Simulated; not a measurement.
# BGeP (triplet): PBE, r2SCAN, PBE0, B3LYP, wB97M-V, B2PLYP, PBE-QIDH over vertical spin and charge gaps, cc-pVTZ, part 2 of 3

Gaussian basis; cc-pVTZ, all electrons in the functionals, frozen cores in the correlation of double hybrids and RPA. The steps go on from the part before.

## (17) B3LYP, charge 0, triplet

Contents of in.yaml:

```yaml
crystal:
  periodic: [false, false, false]
  atoms:
    - {symbol: B, position_ang: [0.000000, -1.356815, -0.905184]}
    - {symbol: Ge, position_ang: [0.000000, 0.055950, 0.757740]}
    - {symbol: P, position_ang: [0.000000, 0.342363, -1.461116]}
basis:
  gaussian: {orbitals: cc-pVTZ}
magnetization: {spin_polarized: true, initial_magnetization: 2}
hamiltonian: {xc: {name: B3LYP}}
```

The run is started by

```console
dft run in.yaml --threads 2 --pin off --events-out ev --progress --plain --max-ram 24576MiB --backend cuda --devices 0, --max-vram 18GiB
```

Output (excerpt; [...] marks lines left out):

```text
Functional definition: B3LYP
  name "B3LYP"
  cite "Stephens, Devlin, Chabalowski & Frisch, J. Phys. Chem. 98, 11623 (1994) doi:10.1021/j100096a001"
  cite "Becke, Phys. Rev. A 38, 3098 (1988) doi:10.1103/PhysRevA.38.3098"
  cite "Lee, Yang & Parr, Phys. Rev. B 37, 785 (1988) doi:10.1103/PhysRevB.37.785"
  cite "Vosko, Wilk & Nusair, Can. J. Phys. 58, 1200 (1980) doi:10.1139/p80-159"
[...]
894 factors; their error is unknown
[...]
mean field -66483.37858606 eV, -2443.2190989850 hartree, gradient 5.3e-5 eV, S^2 2.009541; 0 other end points of the search recorded, 0 dependent functions left out
reference -66483.37877688 eV, -2443.2191059976 hartree; 27, 25 occupied and 80, 82 virtual orbitals, 894 factors
Total energy: -66483.37877688 eV, -2443.2191059976 hartree
```

Wall time 21 s (1 × H100 (card shared with other runs) with 2 threads of AMD EPYC 7R13, shared host); peak host memory 0.77 GiB.

From the report: ⟨S²⟩ of the determinant 2.010 (pure triplet: 2.00).

## (18) B3LYP, charge 0, singlet

Changes to in.yaml since step 17:

```diff
@@ -8,3 +8,3 @@
   gaussian: {orbitals: cc-pVTZ}
-magnetization: {spin_polarized: true, initial_magnetization: 2}
+magnetization: {spin_polarized: true, initial_magnetization: 0}
 hamiltonian: {xc: {name: B3LYP}}
```

The run is started by

```console
dft run in.yaml --threads 1 --pin off --events-out ev --progress --plain --max-ram 4096MiB --backend cpu
```

Output (excerpt; [...] marks lines left out):

```text
Functional definition: B3LYP
  name "B3LYP"
  cite "Stephens, Devlin, Chabalowski & Frisch, J. Phys. Chem. 98, 11623 (1994) doi:10.1021/j100096a001"
  cite "Becke, Phys. Rev. A 38, 3098 (1988) doi:10.1103/PhysRevA.38.3098"
  cite "Lee, Yang & Parr, Phys. Rev. B 37, 785 (1988) doi:10.1103/PhysRevB.37.785"
  cite "Vosko, Wilk & Nusair, Can. J. Phys. 58, 1200 (1980) doi:10.1139/p80-159"
[...]
894 factors; their error is unknown
[...]
mean field -66483.66821880 eV, -2443.2297427920 hartree, gradient 1.0e-5 eV, S^2 0.478605; 5 other end points of the search recorded, 0 dependent functions left out
reference -66483.66841221 eV, -2443.2297498996 hartree; 26, 26 occupied and 81, 81 virtual orbitals, 894 factors
Total energy: -66483.66841221 eV, -2443.2297498996 hartree
```

Wall time 10 s (1 thread of AMD EPYC 7R13, shared host); peak memory 0.32 GiB.

From the report: ⟨S²⟩ of the determinant 0.479 (pure singlet: 0.00).

From charge 0, triplet: -6.7 kcal/mol.

## (19) B3LYP, charge 0, quintet

Changes to in.yaml since step 18:

```diff
@@ -8,3 +8,3 @@
   gaussian: {orbitals: cc-pVTZ}
-magnetization: {spin_polarized: true, initial_magnetization: 0}
+magnetization: {spin_polarized: true, initial_magnetization: 4}
 hamiltonian: {xc: {name: B3LYP}}
```

The run is started by

```console
dft run in.yaml --threads 2 --pin off --events-out ev --progress --plain --max-ram 24576MiB --backend cuda --devices 0, --max-vram 18GiB
```

Output (excerpt; [...] marks lines left out):

```text
Functional definition: B3LYP
  name "B3LYP"
  cite "Stephens, Devlin, Chabalowski & Frisch, J. Phys. Chem. 98, 11623 (1994) doi:10.1021/j100096a001"
  cite "Becke, Phys. Rev. A 38, 3098 (1988) doi:10.1103/PhysRevA.38.3098"
  cite "Lee, Yang & Parr, Phys. Rev. B 37, 785 (1988) doi:10.1103/PhysRevB.37.785"
  cite "Vosko, Wilk & Nusair, Can. J. Phys. 58, 1200 (1980) doi:10.1139/p80-159"
[...]
894 factors; their error is unknown
[...]
mean field -66480.65465237 eV, -2443.1189962686 hartree, gradient 1.3e-5 eV, S^2 6.007875; 6 other end points of the search recorded, 0 dependent functions left out
reference -66480.65484751 eV, -2443.1190034396 hartree; 28, 24 occupied and 79, 83 virtual orbitals, 894 factors
Total energy: -66480.65484751 eV, -2443.1190034396 hartree
```

Run time: 28 s. Hardware: 1 × H100 (card shared with other runs) with 2 threads of AMD EPYC 7R13, shared host; peak host memory 0.78 GiB.

From the report: ⟨S²⟩ of the determinant 6.008 (pure quintet: 6.00).

From charge 0, triplet: +62.8 kcal/mol.

## (20) B3LYP, charge 1, doublet

Changes to in.yaml since step 19:

```diff
@@ -8,3 +8,4 @@
   gaussian: {orbitals: cc-pVTZ}
-magnetization: {spin_polarized: true, initial_magnetization: 4}
+total_charge: 1
+magnetization: {spin_polarized: true, initial_magnetization: 1}
 hamiltonian: {xc: {name: B3LYP}}
```

Same command.

Output (excerpt; [...] marks lines left out):

```text
Functional definition: B3LYP
  name "B3LYP"
  cite "Stephens, Devlin, Chabalowski & Frisch, J. Phys. Chem. 98, 11623 (1994) doi:10.1021/j100096a001"
  cite "Becke, Phys. Rev. A 38, 3098 (1988) doi:10.1103/PhysRevA.38.3098"
  cite "Lee, Yang & Parr, Phys. Rev. B 37, 785 (1988) doi:10.1103/PhysRevB.37.785"
  cite "Vosko, Wilk & Nusair, Can. J. Phys. 58, 1200 (1980) doi:10.1139/p80-159"
[...]
894 factors; their error is unknown
[...]
mean field -66475.34590760 eV, -2442.9239034966 hartree, gradient 1.0e-5 eV, S^2 0.802479; 4 other end points of the search recorded, 0 dependent functions left out
reference -66475.34610406 eV, -2442.9239107162 hartree; 26, 25 occupied and 81, 82 virtual orbitals, 894 factors
Total energy: -66475.34610406 eV, -2442.9239107162 hartree
```

Wall time 9.5 s (1 × H100 (card shared with other runs) with 2 threads of AMD EPYC 7R13, shared host); peak host memory 0.77 GiB.

From the report: ⟨S²⟩ of the determinant 0.802 (pure doublet: 0.75).

From charge 0, triplet: +185.2 kcal/mol.

## (21) B3LYP, charge 1, quartet

Changes to in.yaml since step 20:

```diff
@@ -9,3 +9,3 @@
 total_charge: 1
-magnetization: {spin_polarized: true, initial_magnetization: 1}
+magnetization: {spin_polarized: true, initial_magnetization: 3}
 hamiltonian: {xc: {name: B3LYP}}
```

Launched as before.

Output (excerpt; [...] marks lines left out):

```text
Functional definition: B3LYP
  name "B3LYP"
  cite "Stephens, Devlin, Chabalowski & Frisch, J. Phys. Chem. 98, 11623 (1994) doi:10.1021/j100096a001"
  cite "Becke, Phys. Rev. A 38, 3098 (1988) doi:10.1103/PhysRevA.38.3098"
  cite "Lee, Yang & Parr, Phys. Rev. B 37, 785 (1988) doi:10.1103/PhysRevB.37.785"
  cite "Vosko, Wilk & Nusair, Can. J. Phys. 58, 1200 (1980) doi:10.1139/p80-159"
[...]
894 factors; their error is unknown
[...]
mean field -66474.04966436 eV, -2442.8762674359 hartree, gradient 1.5e-5 eV, S^2 3.759067; 1 other end points of the search recorded, 0 dependent functions left out
reference -66474.04986156 eV, -2442.8762746829 hartree; 27, 24 occupied and 80, 83 virtual orbitals, 894 factors
Total energy: -66474.04986156 eV, -2442.8762746829 hartree
```

Run time: 6 s. Hardware: 1 × H100 (card shared with other runs) with 2 threads of AMD EPYC 7R13, shared host; peak host memory 0.78 GiB.

From the report: ⟨S²⟩ of the determinant 3.759 (pure quartet: 3.75).

From charge 0, triplet: +215.1 kcal/mol.

## (22) wB97M-V, charge 0, triplet

Changes to in.yaml since step 21:

```diff
@@ -8,4 +8,4 @@
   gaussian: {orbitals: cc-pVTZ}
-total_charge: 1
-magnetization: {spin_polarized: true, initial_magnetization: 3}
-hamiltonian: {xc: {name: B3LYP}}
+magnetization: {spin_polarized: true, initial_magnetization: 2}
+hamiltonian: {xc: {name: wB97M-V}}
+output: {orbitals: {seedname: orbitals}}
```

Launched as before.

Output (excerpt; [...] marks lines left out):

```text
Functional definition: wB97M-V
  name "wB97M-V"
  cite "Mardirossian & Head-Gordon, J. Chem. Phys. 144, 214110 (2016) doi:10.1063/1.4952647"
  cite "Becke, J. Chem. Phys. 107, 8554 (1997) doi:10.1063/1.475007"
  cite "Vydrov & Van Voorhis, J. Chem. Phys. 133, 244103 (2010) doi:10.1063/1.3521275"
  # Of w^i u^j: cxij and so on, Table III.
[...]
  gx(w, u) = 1 - cx + cx01*u + cx10*w
[...]
      + integral(e_c_pw_mod_opposite_spin*gos(b97_w_opposite, b97_u_opposite)) + vv10(b, c)
884 factors; their error is unknown
155 factors; integrals over basis functions are off by at most 4.5e-5 eV
[...]
mean field -66477.67333291 eV, -2443.0094347989 hartree, gradient 5.7e-5 eV, S^2 2.013087; 4 other end points of the search recorded, 0 dependent functions left out
reference -66477.67336578 eV, -2443.0094360071 hartree; 27, 25 occupied and 80, 82 virtual orbitals, 884 factors
Total energy: -66477.67336578 eV, -2443.0094360071 hartree
```

Run time: 33 s. Hardware: 1 × H100 (card shared with other runs) with 2 threads of AMD EPYC 7R13, shared host; peak host memory 0.85 GiB.

From the report: ⟨S²⟩ of the determinant 2.013 (pure triplet: 2.00).

## (23) wB97M-V, charge 0, singlet

Changes to in.yaml since step 22:

```diff
@@ -8,3 +8,3 @@
   gaussian: {orbitals: cc-pVTZ}
-magnetization: {spin_polarized: true, initial_magnetization: 2}
+magnetization: {spin_polarized: true, initial_magnetization: 0}
 hamiltonian: {xc: {name: wB97M-V}}
```

The run is started by

```console
dft run in.yaml --threads 1 --pin off --events-out ev --progress --plain --max-ram 4096MiB --backend cpu
```

Output (excerpt; [...] marks lines left out):

```text
Functional definition: wB97M-V
  name "wB97M-V"
  cite "Mardirossian & Head-Gordon, J. Chem. Phys. 144, 214110 (2016) doi:10.1063/1.4952647"
  cite "Becke, J. Chem. Phys. 107, 8554 (1997) doi:10.1063/1.475007"
  cite "Vydrov & Van Voorhis, J. Chem. Phys. 133, 244103 (2010) doi:10.1063/1.3521275"
  # Of w^i u^j: cxij and so on, Table III.
[...]
  gx(w, u) = 1 - cx + cx01*u + cx10*w
[...]
      + integral(e_c_pw_mod_opposite_spin*gos(b97_w_opposite, b97_u_opposite)) + vv10(b, c)
884 factors; their error is unknown
155 factors; integrals over basis functions are off by at most 4.5e-5 eV
[...]
mean field -66478.01698045 eV, -2443.0220636131 hartree, gradient 1.9e-5 eV, S^2 0.249865; 5 other end points of the search recorded, 0 dependent functions left out
reference -66478.01701364 eV, -2443.0220648329 hartree; 26, 26 occupied and 81, 81 virtual orbitals, 884 factors
Total energy: -66478.01701364 eV, -2443.0220648329 hartree
```

Run time: 54 s. Hardware: 1 thread of AMD EPYC 7R13, shared host; peak memory 0.54 GiB.

From the report: ⟨S²⟩ of the determinant 0.250 (pure singlet: 0.00).

From charge 0, triplet: -7.9 kcal/mol.

## (24) wB97M-V, charge 0, quintet

Changes to in.yaml since step 23:

```diff
@@ -8,3 +8,3 @@
   gaussian: {orbitals: cc-pVTZ}
-magnetization: {spin_polarized: true, initial_magnetization: 0}
+magnetization: {spin_polarized: true, initial_magnetization: 4}
 hamiltonian: {xc: {name: wB97M-V}}
```

The run is started by

```console
dft run in.yaml --threads 2 --pin off --events-out ev --progress --plain --max-ram 24576MiB --backend cuda --devices 0, --max-vram 18GiB
```

Output (excerpt; [...] marks lines left out):

```text
Functional definition: wB97M-V
  name "wB97M-V"
  cite "Mardirossian & Head-Gordon, J. Chem. Phys. 144, 214110 (2016) doi:10.1063/1.4952647"
  cite "Becke, J. Chem. Phys. 107, 8554 (1997) doi:10.1063/1.475007"
  cite "Vydrov & Van Voorhis, J. Chem. Phys. 133, 244103 (2010) doi:10.1063/1.3521275"
  # Of w^i u^j: cxij and so on, Table III.
[...]
  gx(w, u) = 1 - cx + cx01*u + cx10*w
[...]
      + integral(e_c_pw_mod_opposite_spin*gos(b97_w_opposite, b97_u_opposite)) + vv10(b, c)
884 factors; their error is unknown
155 factors; integrals over basis functions are off by at most 4.5e-5 eV
[...]
mean field -66474.96207998 eV, -2442.9097980917 hartree, gradient 2.7e-5 eV, S^2 6.009569; 4 other end points of the search recorded, 0 dependent functions left out
reference -66474.96211198 eV, -2442.9097992674 hartree; 28, 24 occupied and 79, 83 virtual orbitals, 884 factors
Total energy: -66474.96211198 eV, -2442.9097992674 hartree
```

Wall time 34 s (1 × H100 (card shared with other runs) with 2 threads of AMD EPYC 7R13, shared host); peak host memory 0.88 GiB.

From the report: ⟨S²⟩ of the determinant 6.010 (pure quintet: 6.00).

From charge 0, triplet: +62.5 kcal/mol.

## (25) wB97M-V, charge 1, doublet

Changes to in.yaml since step 24:

```diff
@@ -8,3 +8,4 @@
   gaussian: {orbitals: cc-pVTZ}
-magnetization: {spin_polarized: true, initial_magnetization: 4}
+total_charge: 1
+magnetization: {spin_polarized: true, initial_magnetization: 1}
 hamiltonian: {xc: {name: wB97M-V}}
```

The command is unchanged.

Output (excerpt; [...] marks lines left out):

```text
Functional definition: wB97M-V
  name "wB97M-V"
  cite "Mardirossian & Head-Gordon, J. Chem. Phys. 144, 214110 (2016) doi:10.1063/1.4952647"
  cite "Becke, J. Chem. Phys. 107, 8554 (1997) doi:10.1063/1.475007"
  cite "Vydrov & Van Voorhis, J. Chem. Phys. 133, 244103 (2010) doi:10.1063/1.3521275"
  # Of w^i u^j: cxij and so on, Table III.
[...]
  gx(w, u) = 1 - cx + cx01*u + cx10*w
[...]
      + integral(e_c_pw_mod_opposite_spin*gos(b97_w_opposite, b97_u_opposite)) + vv10(b, c)
884 factors; their error is unknown
155 factors; integrals over basis functions are off by at most 4.5e-5 eV
[...]
mean field -66469.74733481 eV, -2442.7181597414 hartree, gradient 2.4e-5 eV, S^2 0.805970; 5 other end points of the search recorded, 0 dependent functions left out
reference -66469.74737129 eV, -2442.7181610820 hartree; 26, 25 occupied and 81, 82 virtual orbitals, 884 factors
Total energy: -66469.74737129 eV, -2442.7181610820 hartree
```

Wall time 13 s (1 × H100 (card shared with other runs) with 2 threads of AMD EPYC 7R13, shared host); peak host memory 0.85 GiB.

From the report: ⟨S²⟩ of the determinant 0.806 (pure doublet: 0.75).

From charge 0, triplet: +182.8 kcal/mol.

## (26) wB97M-V, charge 1, quartet

Changes to in.yaml since step 25:

```diff
@@ -9,3 +9,3 @@
 total_charge: 1
-magnetization: {spin_polarized: true, initial_magnetization: 1}
+magnetization: {spin_polarized: true, initial_magnetization: 3}
 hamiltonian: {xc: {name: wB97M-V}}
```

The command is unchanged.

Output (excerpt; [...] marks lines left out):

```text
Functional definition: wB97M-V
  name "wB97M-V"
  cite "Mardirossian & Head-Gordon, J. Chem. Phys. 144, 214110 (2016) doi:10.1063/1.4952647"
  cite "Becke, J. Chem. Phys. 107, 8554 (1997) doi:10.1063/1.475007"
  cite "Vydrov & Van Voorhis, J. Chem. Phys. 133, 244103 (2010) doi:10.1063/1.3521275"
  # Of w^i u^j: cxij and so on, Table III.
[...]
  gx(w, u) = 1 - cx + cx01*u + cx10*w
[...]
      + integral(e_c_pw_mod_opposite_spin*gos(b97_w_opposite, b97_u_opposite)) + vv10(b, c)
884 factors; their error is unknown
155 factors; integrals over basis functions are off by at most 4.5e-5 eV
[...]
mean field -66468.38554374 eV, -2442.6681148425 hartree, gradient 7.3e-6 eV, S^2 3.763539; 1 other end points of the search recorded, 0 dependent functions left out
reference -66468.38557971 eV, -2442.6681161645 hartree; 27, 24 occupied and 80, 83 virtual orbitals, 884 factors
Total energy: -66468.38557971 eV, -2442.6681161645 hartree
```

Wall time 12 s (1 × H100 (card shared with other runs) with 2 threads of AMD EPYC 7R13, shared host); peak host memory 0.88 GiB.

From the report: ⟨S²⟩ of the determinant 3.764 (pure quartet: 3.75).

From charge 0, triplet: +214.2 kcal/mol.

## (27) B2PLYP, charge 0, triplet

Contents of in.yaml:

```yaml
crystal:
  periodic: [false, false, false]
  atoms:
    - {symbol: B, position_ang: [0.000000, -1.356815, -0.905184]}
    - {symbol: Ge, position_ang: [0.000000, 0.055950, 0.757740]}
    - {symbol: P, position_ang: [0.000000, 0.342363, -1.461116]}
basis:
  gaussian: {orbitals: cc-pVTZ}
magnetization: {spin_polarized: true, initial_magnetization: 2}
hamiltonian: {xc: {name: B2PLYP}}
correlation: {electrons: outside_noble_gas}
```

Launched as before.

Output (excerpt; [...] marks lines left out):

```text
Functional definition: B2PLYP
  name "B2PLYP"
  cite "Grimme, J. Chem. Phys. 124, 034108 (2006) doi:10.1063/1.2148954"
  cite "Becke, Phys. Rev. A 38, 3098 (1988) doi:10.1103/PhysRevA.38.3098"
  cite "Lee, Yang & Parr, Phys. Rev. B 37, 785 (1988) doi:10.1103/PhysRevB.37.785"
[...]
671 factors; integrals over basis functions are off by at most 1.2e-3 eV
[...]
mean field -66463.64319984 eV, -2442.4938369187 hartree, gradient 4.4e-6 eV, S^2 2.020849; 0 other end points of the search recorded, 0 dependent functions left out
20 core orbitals not correlated: weight in the atoms' cores, before any rotation towards them, 0.999 or more for the frozen orbitals, at most 0.001 for the correlated occupied ones
reference -66463.64332145 eV, -2442.4938413877 hartree; 7, 5 occupied and 80, 82 virtual orbitals, 671 factors
second order -10.38008738 eV of doubles, -0.00000000 eV of singles
Total energy: -66466.44594504 eV, -2442.5968359050 hartree
```

It took 19 s on 1 × H100 (card shared with other runs) with 2 threads of AMD EPYC 7R13, shared host; peak host memory 0.77 GiB.

From the report: ⟨S²⟩ of the determinant 2.021 (pure triplet: 2.00).

## (28) B2PLYP, charge 0, singlet

Changes to in.yaml since step 27:

```diff
@@ -8,3 +8,3 @@
   gaussian: {orbitals: cc-pVTZ}
-magnetization: {spin_polarized: true, initial_magnetization: 2}
+magnetization: {spin_polarized: true, initial_magnetization: 0}
 hamiltonian: {xc: {name: B2PLYP}}
```

The run is started by

```console
dft run in.yaml --threads 1 --pin off --events-out ev --progress --plain --max-ram 4096MiB --backend cpu
```

Output (excerpt; [...] marks lines left out):

```text
Functional definition: B2PLYP
  name "B2PLYP"
  cite "Grimme, J. Chem. Phys. 124, 034108 (2006) doi:10.1063/1.2148954"
  cite "Becke, Phys. Rev. A 38, 3098 (1988) doi:10.1103/PhysRevA.38.3098"
  cite "Lee, Yang & Parr, Phys. Rev. B 37, 785 (1988) doi:10.1103/PhysRevB.37.785"
[...]
671 factors; integrals over basis functions are off by at most 1.2e-3 eV
[...]
mean field -66463.84047308 eV, -2442.5010865764 hartree, gradient 2.2e-6 eV, S^2 0.656468; 7 other end points of the search recorded, 0 dependent functions left out
20 core orbitals not correlated: weight in the atoms' cores, before any rotation towards them, 0.999 or more for the frozen orbitals, at most 0.001 for the correlated occupied ones
reference -66463.84059599 eV, -2442.5010910936 hartree; 6, 6 occupied and 81, 81 virtual orbitals, 671 factors
second order -10.56918223 eV of doubles, -0.00000000 eV of singles
Total energy: -66466.69427520 eV, -2442.6059618700 hartree
```

Run time: 20 s. Hardware: 1 thread of AMD EPYC 7R13, shared host; peak memory 0.29 GiB.

From the report: ⟨S²⟩ of the determinant 0.656 (pure singlet: 0.00). The determinant is far from a pure spin state, so its energy mixes those of several spin states (harmless only where they are near-degenerate, as at dissociation).

From charge 0, triplet: -5.7 kcal/mol.

## (29) B2PLYP, charge 0, quintet

Changes to in.yaml since step 28:

```diff
@@ -8,3 +8,3 @@
   gaussian: {orbitals: cc-pVTZ}
-magnetization: {spin_polarized: true, initial_magnetization: 0}
+magnetization: {spin_polarized: true, initial_magnetization: 4}
 hamiltonian: {xc: {name: B2PLYP}}
```

The run is started by

```console
dft run in.yaml --threads 2 --pin off --events-out ev --progress --plain --max-ram 24576MiB --backend cuda --devices 0, --max-vram 18GiB
```

Output (excerpt; [...] marks lines left out):

```text
Functional definition: B2PLYP
  name "B2PLYP"
  cite "Grimme, J. Chem. Phys. 124, 034108 (2006) doi:10.1063/1.2148954"
  cite "Becke, Phys. Rev. A 38, 3098 (1988) doi:10.1103/PhysRevA.38.3098"
  cite "Lee, Yang & Parr, Phys. Rev. B 37, 785 (1988) doi:10.1103/PhysRevB.37.785"
[...]
671 factors; integrals over basis functions are off by at most 1.2e-3 eV
[...]
mean field -66461.14916961 eV, -2442.4021829984 hartree, gradient 6.7e-6 eV, S^2 6.018321; 4 other end points of the search recorded, 0 dependent functions left out
20 core orbitals not correlated: weight in the atoms' cores, before any rotation towards them, 0.999 or more for the frozen orbitals, at most 0.001 for the correlated occupied ones
reference -66461.14929322 eV, -2442.4021875410 hartree; 8, 4 occupied and 79, 83 virtual orbitals, 671 factors
second order -9.62303855 eV of doubles, -0.00000000 eV of singles
Total energy: -66463.74751363 eV, -2442.4976703799 hartree
```

Wall time 22 s (1 × H100 (card shared with other runs) with 2 threads of AMD EPYC 7R13, shared host); peak host memory 0.76 GiB.

From the report: ⟨S²⟩ of the determinant 6.018 (pure quintet: 6.00).

From charge 0, triplet: +62.2 kcal/mol.

## (30) B2PLYP, charge 1, doublet

Changes to in.yaml since step 29:

```diff
@@ -8,3 +8,4 @@
   gaussian: {orbitals: cc-pVTZ}
-magnetization: {spin_polarized: true, initial_magnetization: 4}
+total_charge: 1
+magnetization: {spin_polarized: true, initial_magnetization: 1}
 hamiltonian: {xc: {name: B2PLYP}}
```

Same command.

Output (excerpt; [...] marks lines left out):

```text
Functional definition: B2PLYP
  name "B2PLYP"
  cite "Grimme, J. Chem. Phys. 124, 034108 (2006) doi:10.1063/1.2148954"
  cite "Becke, Phys. Rev. A 38, 3098 (1988) doi:10.1103/PhysRevA.38.3098"
  cite "Lee, Yang & Parr, Phys. Rev. B 37, 785 (1988) doi:10.1103/PhysRevB.37.785"
[...]
671 factors; integrals over basis functions are off by at most 1.2e-3 eV
[...]
mean field -66455.78862933 eV, -2442.2051867766 hartree, gradient 6.2e-6 eV, S^2 0.927185; 4 other end points of the search recorded, 0 dependent functions left out
20 core orbitals not correlated: weight in the atoms' cores, before any rotation towards them, 0.999 or more for the frozen orbitals, at most 0.001 for the correlated occupied ones
reference -66455.78875379 eV, -2442.2051913501 hartree; 6, 5 occupied and 81, 82 virtual orbitals, 671 factors
second order -9.94679383 eV of doubles, -0.00000000 eV of singles
Total energy: -66458.47438812 eV, -2442.3038865916 hartree
```

Wall time 8.5 s (1 × H100 (card shared with other runs) with 2 threads of AMD EPYC 7R13, shared host); peak host memory 0.77 GiB.

From the report: ⟨S²⟩ of the determinant 0.927 (pure doublet: 0.75).

From charge 0, triplet: +183.8 kcal/mol.

(Part 2 of 3 ends here.)
